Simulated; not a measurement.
# Sb: a listed cell, distorted in several ways

A set of self-consistent runs on Sb under random distortions, further strains and shifts, swapped elements, distortions that keep the symmetry, other functionals, to map its energy surface near the listed cell.

Method: DFT PBEsol, scalar-relativistic, plane waves, PAW.

**1. Starting point**

Symmetry: I4/mmm, No. 139, tetragonal system. The conventional cell has a = 3.153 Å, b = 3.153 Å, c = 5.424 Å, α = 90.00°, β = 90.00°, γ = 90.00°. Sb (site symmetry 4/mmm) is surrounded by 12 Sb at 3.15 to 3.51 Å.

Coordinates:

```
CELL_PARAMETERS angstrom
-1.57654 1.57654 2.71194
1.57654 -1.57654 2.71194
1.57654 1.57654 -2.71194
ATOMIC_POSITIONS crystal
Sb 0.00000 0.00000 0.00000
```

The structure comes from the Materials Project (structure only).

**2. A change within the space group**

Against the listed cell: strain xx, yy, zz, yz, xz, xy = +1.8, +1.8, -1.2, +0.0, +0.0, +0.0 %.

File input.yaml:

```yaml
crystal:
  lattice:
    - [-1.6054854609, 1.6054854609, 2.680371468]
    - [1.6054854609, -1.6054854609, 2.680371468]
    - [1.6054854609, 1.6054854609, -2.680371468]
  atoms:
    - { symbol: Sb, position: [0.0, 0.0, 0.0] }
basis:
  ecutwfc: 420
kpoints:
  mp_grid: { grid: [18, 18, 18] }
hamiltonian:
  xc: pbesol
scf:
  occupations: { method: gaussian, width: 0.1 }
output:
  forces: true
  stress: true
  eigenvalues: true
  populations: true
```

Output (excerpt; [...] marks lines left out):

```text
Warning: RAYON_NUM_THREADS=1 ignored (pool sized by the plan → 1); use --threads N
[...]
Pseudopotentials: kind: paw
Pseudopotential: Sb, paw, valence charge 15, recommended cutoff 420 eV (normal), Sb.paw
Functional definition: PBEsol
[...]
Crystal: 1 atoms, lattice volume = 27.636 Å³
Basis set: ecut = 420 eV, 541 PW (Γ), exchange–correlation on 48×48×48 points (8 copies of the dense FFT grid, shifted against one another)
Bands: 12, of which v1, the nominal top of the filled ones, is band 8 counted from 1 (7 counted from 0)
Symmetry: 16 space group operations
Space group: I4/mmm (ITA 139), of the structure as read, at distance tolerance 3.0e-5 Å
k-points: 480 of 5832
[...]
SCF iter   1: F=—  HF=-6407.822389 eV  |F-HF|=—  |Δ(HF+E_count)|=         —  Δρ=2.38e-3  dr2=8.11e-4  ethr=1.77e-3  ⟨swp⟩=5.0  Hψ=33702  notcnv=0
[...]
SCF iter   6: F=-6407.821262 eV  HF=-6407.821263 eV  |F-HF|=1.96e-8  |Δ(HF+E_count)|=   2.65e-8  Δρ=9.25e-6  dr2=2.80e-8  ethr=6.67e-10  ⟨swp⟩=6.3  Hψ=25365  notcnv=0
[...]
SCF converged after 6 iterations
Free energy (F): -6407.821262 eV
[...]
E sigma→0 (E₀):  -6407.819482 eV
Entropy (-TS):   -0.003561 eV (-3.561 meV/atom)
Fermi energy:    11.115574 eV
[...]
--- Forces (eV/Å), atoms counted from 1 ---
  atom   1  Sb    -0.00000000    -0.00000000    -0.00000000
[...]
--- Stress (GPa, compression-positive) ---
       -3.127160       0.000000       0.000000
        0.000000      -3.127160      -0.000000
        0.000000      -0.000000      -1.938431
  P = ⅓ Tr σ = -2.7309 GPa (-27.309 kbar)
--- Band table (eV; the first three rows and the last of 480) ---
  k-point 0: bands = ["-18.1354", "-18.1030", "-18.0799", "-18.0799", "-18.0277", "-1.6440", "15.8125", "16.3245", "16.3245", "20.9898", "21.5716", "22.1556"]
[...]
--- Löwdin populations: 1 site ---
  site symbol       q [e]
     0     Sb     14.9417
  spilling = 0.003889 (of n_electrons = 15.000000)
```

Wall time 9 s (1 thread of an Arm CPU, shared host); peak memory 0.4 GiB.

Per atom:

```csv
atom,Löwdin electrons
Sb1,14.94
```

**3. One element swapped, cell strained: Sb → As, first probe**

The change: As takes all sites of Sb, and lengths are scaled by 0.914 as a first guess of the size; strain xx, yy, zz, yz, xz, xy = +4.5, +4.5, -1.5, +0.0, +0.0, +0.0 %.

File input.yaml:

```yaml
crystal:
  lattice:
    - [-1.5056589365, 1.5056589365, 2.4413408244]
    - [1.5056589365, -1.5056589365, 2.4413408244]
    - [1.5056589365, 1.5056589365, -2.4413408244]
  atoms:
    - { symbol: As, position: [0.0, 0.0, 0.0] }
basis:
  ecutwfc: 420
kpoints:
  mp_grid: { grid: [8, 8, 8] }
hamiltonian:
  xc: pbesol
scf:
  occupations: { method: gaussian, width: 0.1 }
output:
  forces: true
  stress: true
  eigenvalues: true
```

Output (excerpt; [...] marks lines left out):

```text
[...]
SCF converged after 6 iterations
Free energy (F): -4812.399368 eV
[...]
E sigma→0 (E₀):  -4812.397582 eV
Entropy (-TS):   -0.003573 eV (-3.573 meV/atom)
Fermi energy:    9.963049 eV
[...]
--- Forces (eV/Å), atoms counted from 1 ---
  atom   1  As     0.00000000     0.00000000     0.00000000
[...]
--- Stress (GPa, compression-positive) ---
      -12.822721      -0.000000       0.000000
       -0.000000     -12.822721       0.000000
        0.000000       0.000000      -8.984482
  P = ⅓ Tr σ = -11.5433 GPa (-115.433 kbar)
--- Band table (eV; the first three rows and the last of 59) ---
  k-point 0: bands = ["-26.2564", "-26.2508", "-26.2486", "-26.2486", "-26.2238", "-3.9605", "14.3034", "14.7396", "14.7396", "21.2439", "21.6080", "22.5437"]
[...]
```

Run time: 0.98 s. Hardware: 1 thread of an Arm CPU, shared host; peak memory 0.26 GiB.

**4. Substitution of an element, cell strained: Sb → As**

input.yaml: that of step 3 with these lines changed.

```diff
@@ -10,3 +10,3 @@
 kpoints:
-  mp_grid: { grid: [8, 8, 8] }
+  mp_grid: { grid: [20, 20, 20] }
 hamiltonian:
@@ -19 +19,2 @@
   eigenvalues: true
+  populations: true
```

Output (excerpt; [...] marks lines left out):

```text
Warning: RAYON_NUM_THREADS=1 ignored (pool sized by the plan → 1); use --threads N
[...]
Pseudopotentials: kind: paw
Pseudopotential: As, paw, valence charge 15, recommended cutoff 420 eV (normal), As.paw
Functional definition: PBEsol
[...]
Crystal: 1 atoms, lattice volume = 22.138 Å³
Basis set: ecut = 420 eV, 413 PW (Γ), exchange–correlation on 48×48×48 points (8 copies of the dense FFT grid, shifted against one another)
Bands: 12, of which v1, the nominal top of the filled ones, is band 8 counted from 1 (7 counted from 0)
Symmetry: 16 space group operations
Space group: I4/mmm (ITA 139), of the structure as read, at distance tolerance 2.8e-5 Å
k-points: 641 of 8000
[...]
SCF iter   1: F=—  HF=-4812.412106 eV  |F-HF|=—  |Δ(HF+E_count)|=         —  Δρ=1.26e-3  dr2=2.48e-4  ethr=1.77e-3  ⟨swp⟩=5.1  Hψ=45974  notcnv=0
[...]
SCF iter   6: F=-4812.411861 eV  HF=-4812.411861 eV  |F-HF|=2.64e-10  |Δ(HF+E_count)|=   3.50e-9  Δρ=4.76e-6  dr2=2.25e-9  ethr=5.40e-10  ⟨swp⟩=5.3  Hψ=31663  notcnv=0
[...]
SCF converged after 6 iterations
Free energy (F): -4812.411861 eV
[...]
E sigma→0 (E₀):  -4812.410169 eV
Entropy (-TS):   -0.003383 eV (-3.383 meV/atom)
Fermi energy:    9.974876 eV
[...]
--- Forces (eV/Å), atoms counted from 1 ---
  atom   1  As     0.00000000     0.00000000     0.00000000
[...]
--- Stress (GPa, compression-positive) ---
      -12.504608       0.000000       0.000000
        0.000000     -12.504608       0.000000
       -0.000000      -0.000000      -8.549765
  P = ⅓ Tr σ = -11.1863 GPa (-111.863 kbar)
--- Band table (eV; the first three rows and the last of 641) ---
  k-point 0: bands = ["-26.2463", "-26.2379", "-26.2379", "-26.2375", "-26.2105", "-3.9577", "14.3032", "14.7457", "14.7457", "21.2491", "21.6105", "22.5428"]
[...]
--- Löwdin populations: 1 site ---
  site symbol       q [e]
     0     As     14.9548
  spilling = 0.003012 (of n_electrons = 15.000000)
```

Run time: 9.9 s. Hardware: 1 thread of an Arm CPU, shared host; peak memory 0.41 GiB.

Per atom:

```csv
atom,Löwdin electrons
As1,14.95
```

**5. A distortion that keeps the symmetry**

The change: strain xx, yy, zz, yz, xz, xy = +0.9, +0.9, -0.6, +0.0, +0.0, +0.0 %.

File input.yaml:

```yaml
crystal:
  lattice:
    - [-1.5913911916, 1.5913911916, 2.6968058149]
    - [1.5913911916, -1.5913911916, 2.6968058149]
    - [1.5913911916, 1.5913911916, -2.6968058149]
  atoms:
    - { symbol: Sb, position: [0.0, 0.0, 0.0] }
basis:
  ecutwfc: 420
kpoints:
  mp_grid: { grid: [18, 18, 18] }
hamiltonian:
  xc: pbesol
scf:
  occupations: { method: gaussian, width: 0.1 }
output:
  forces: true
  stress: true
  eigenvalues: true
```

Output (excerpt; [...] marks lines left out):

```text
Warning: RAYON_NUM_THREADS=1 ignored (pool sized by the plan → 1); use --threads N
[...]
Pseudopotentials: kind: paw
Pseudopotential: Sb, paw, valence charge 15, recommended cutoff 420 eV (normal), Sb.paw
Functional definition: PBEsol
[...]
Crystal: 1 atoms, lattice volume = 27.319 Å³
Basis set: ecut = 420 eV, 541 PW (Γ), exchange–correlation on 48×48×48 points (8 copies of the dense FFT grid, shifted against one another)
Bands: 12, of which v1, the nominal top of the filled ones, is band 8 counted from 1 (7 counted from 0)
Symmetry: 16 space group operations
Space group: I4/mmm (ITA 139), of the structure as read, at distance tolerance 3.0e-5 Å
k-points: 480 of 5832
[...]
SCF iter   1: F=—  HF=-6407.828727 eV  |F-HF|=—  |Δ(HF+E_count)|=         —  Δρ=2.42e-3  dr2=8.24e-4  ethr=1.77e-3  ⟨swp⟩=5.0  Hψ=33697  notcnv=0
[...]
SCF iter   6: F=-6407.827593 eV  HF=-6407.827593 eV  |F-HF|=3.21e-8  |Δ(HF+E_count)|=   4.42e-8  Δρ=1.13e-5  dr2=3.97e-8  ethr=6.67e-10  ⟨swp⟩=6.3  Hψ=25209  notcnv=0
[...]
SCF converged after 6 iterations
Free energy (F): -6407.827593 eV
[...]
E sigma→0 (E₀):  -6407.825820 eV
Entropy (-TS):   -0.003545 eV (-3.545 meV/atom)
Fermi energy:    11.296261 eV
[...]
--- Forces (eV/Å), atoms counted from 1 ---
  atom   1  Sb    -0.00000000     0.00000000    -0.00000000
[...]
--- Stress (GPa, compression-positive) ---
       -2.226224       0.000000       0.000000
        0.000000      -2.226224       0.000000
        0.000000       0.000000      -1.496545
  P = ⅓ Tr σ = -1.9830 GPa (-19.830 kbar)
--- Band table (eV; the first three rows and the last of 480) ---
  k-point 0: bands = ["-17.9650", "-17.9284", "-17.8989", "-17.8989", "-17.8444", "-1.5549", "15.9685", "16.6063", "16.6063", "21.1963", "21.8080", "22.4750"]
[...]
```

Run time: 6.3 s. Hardware: 1 thread of an Arm CPU, shared host; peak memory 0.41 GiB.

**6. One element swapped, cell strained: Sb → Bi, first probe**

The change: Bi takes all sites of Sb, and lengths are scaled by 1.039 as a first guess of the size; strain xx, yy, zz, yz, xz, xy = +1.2, +1.2, +4.2, +0.0, +0.0, +0.0 %.

File input.yaml:

```yaml
crystal:
  lattice:
    - [-1.657915471, 1.657915471, 2.9364376893]
    - [1.657915471, -1.657915471, 2.9364376893]
    - [1.657915471, 1.657915471, -2.9364376893]
  atoms:
    - { symbol: Bi, position: [0.0, 0.0, 0.0] }
basis:
  ecutwfc: 420
kpoints:
  mp_grid: { grid: [8, 8, 8] }
hamiltonian:
  xc: pbesol
scf:
  occupations: { method: gaussian, width: 0.1 }
output:
  forces: true
  stress: true
  eigenvalues: true
```

Output (excerpt; [...] marks lines left out):

```text
Warning: RAYON_NUM_THREADS=1 ignored (pool sized by the plan → 1); use --threads N
[...]
Pseudopotentials: kind: paw
Pseudopotential: Bi, paw, valence charge 15, recommended cutoff 420 eV (normal), Bi.paw
Functional definition: PBEsol
[...]
Crystal: 1 atoms, lattice volume = 32.285 Å³
Basis set: ecut = 420 eV, 621 PW (Γ), exchange–correlation on 54×54×54 points (8 copies of the dense FFT grid, shifted against one another)
Bands: 12, of which v1, the nominal top of the filled ones, is band 8 counted from 1 (7 counted from 0)
Symmetry: 16 space group operations
Space group: I4/mmm (ITA 139), of the structure as read, at distance tolerance 3.2e-5 Å
k-points: 59 of 512
[...]
SCF iter   1: F=—  HF=-12241.838977 eV  |F-HF|=—  |Δ(HF+E_count)|=         —  Δρ=1.46e-3  dr2=8.48e-4  ethr=1.77e-3  ⟨swp⟩=5.4  Hψ=4048  notcnv=0
[...]
SCF iter   8: F=-12241.838111 eV  HF=-12241.838111 eV  |F-HF|=3.26e-9  |Δ(HF+E_count)|=   9.10e-8  Δρ=3.60e-6  dr2=3.45e-9  ethr=6.67e-10  ⟨swp⟩=6.8  Hψ=2865  notcnv=0
[...]
SCF converged after 8 iterations
Free energy (F): -12241.838111 eV
[...]
E sigma→0 (E₀):  -12241.836319 eV
Entropy (-TS):   -0.003583 eV (-3.583 meV/atom)
Fermi energy:    11.069011 eV
[...]
--- Forces (eV/Å), atoms counted from 1 ---
  atom   1  Bi     0.00000000     0.00000000     0.00000000
[...]
--- Stress (GPa, compression-positive) ---
       -2.929017       0.000000       0.000000
        0.000000      -2.929017       0.000000
        0.000000       0.000000      -1.639068
  P = ⅓ Tr σ = -2.4990 GPa (-24.990 kbar)
--- Band table (eV; the first three rows and the last of 59) ---
  k-point 0: bands = ["-12.0412", "-11.9458", "-11.8751", "-11.8751", "-11.7949", "-2.3386", "14.9232", "15.9297", "15.9297", "19.1098", "20.6005", "21.1457"]
[...]
```

It took 1.3 s on 1 thread of an Arm CPU, shared host; peak memory 0.28 GiB.

(Continued in part 2 of 2.)
